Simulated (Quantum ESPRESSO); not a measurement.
Write an ASE script for Quantum ESPRESSO 7.5 that does the following.

```
Task                : single point
Functional          : PBEsol
Potentials or basis : GBRV 1.5 PBEsol
Cutoff              : 612 eV
Density cutoff      : 4898 eV
k mesh              : 11 × 11 × 6
Occupations         : fermi-dirac, width 0.05 eV
Spin                : no spin polarisation
Mixing beta         : 0.5
Most SCF iterations : 120
SCF threshold       : 4e-10 Ry
```

The structure of MoPd lies in MoPd.xyz:

```xyz
2
Lattice="2.7938960766 0.0000000000 0.0000000000 -1.3969480383 2.4195849779 0.0000000000 0.0000000000 0.0000000000 4.5663710000" Properties=species:S:1:pos:R:3 pbc="T T T"
Pd    -0.0000000001      1.6130566520      0.0000000000
Mo     1.3969480384      0.8065283259      2.2831855000
```

The cell comes from a database or a generator and needn't be the stable form of this composition.

The input as run:

run.py

```python
import numpy as np
from ase.calculators.espresso import Espresso, EspressoProfile
from ase.io import read

atoms = read('MoPd.xyz')

input_data = {
    'control': {'calculation': 'scf', 'prefix': 'pwscf', 'outdir': './tmp', 'tprnfor': True, 'tstress': True, 'disk_io': 'nowf'},
    'system': {'ecutwfc': 45.0, 'ecutrho': 360.0, 'nbnd': 22, 'occupations': 'smearing', 'smearing': 'fd', 'degauss': 0.00367493},
    'electrons': {'conv_thr': 4e-10, 'electron_maxstep': 120, 'mixing_beta': 0.5},
}
pseudopotentials = {'Pd': 'pd_pbesol_v1.4.uspp.F.UPF', 'Mo': 'mo_pbesol_v1.uspp.F.UPF'}
profile = EspressoProfile(command='mpirun -n 2 pw.x -nk 2', pseudo_dir='pseudo')
dft = Espresso(profile=profile, input_data=input_data, pseudopotentials=pseudopotentials, kpts=(11, 11, 6), koffset=(0, 0, 0))
atoms.calc = dft

print(f'energy {atoms.get_potential_energy():.8f} eV')
print('forces (eV/A)')
print(np.round(atoms.get_forces(), 6))
print('stress (eV/A^3, Voigt)')
print(np.round(atoms.get_stress(), 8))
print(f'Fermi level {dft.get_fermi_level():.4f} eV')
```

Potentials or basis: GBRV 1.5 PBEsol.

Run with:

```console
$ OMP_NUM_THREADS=1 python run.py
```

Results of the run:

```
Pressure               : -10.7 GPa
Band gap on the k mesh : none (metal or under the smearing width)
```

Run time: 10 s on 2 MPI ranks on Intel(R) Xeon(R) 6975P-C (Granite Rapids), on a shared host, peak memory 0.2 GiB a rank.
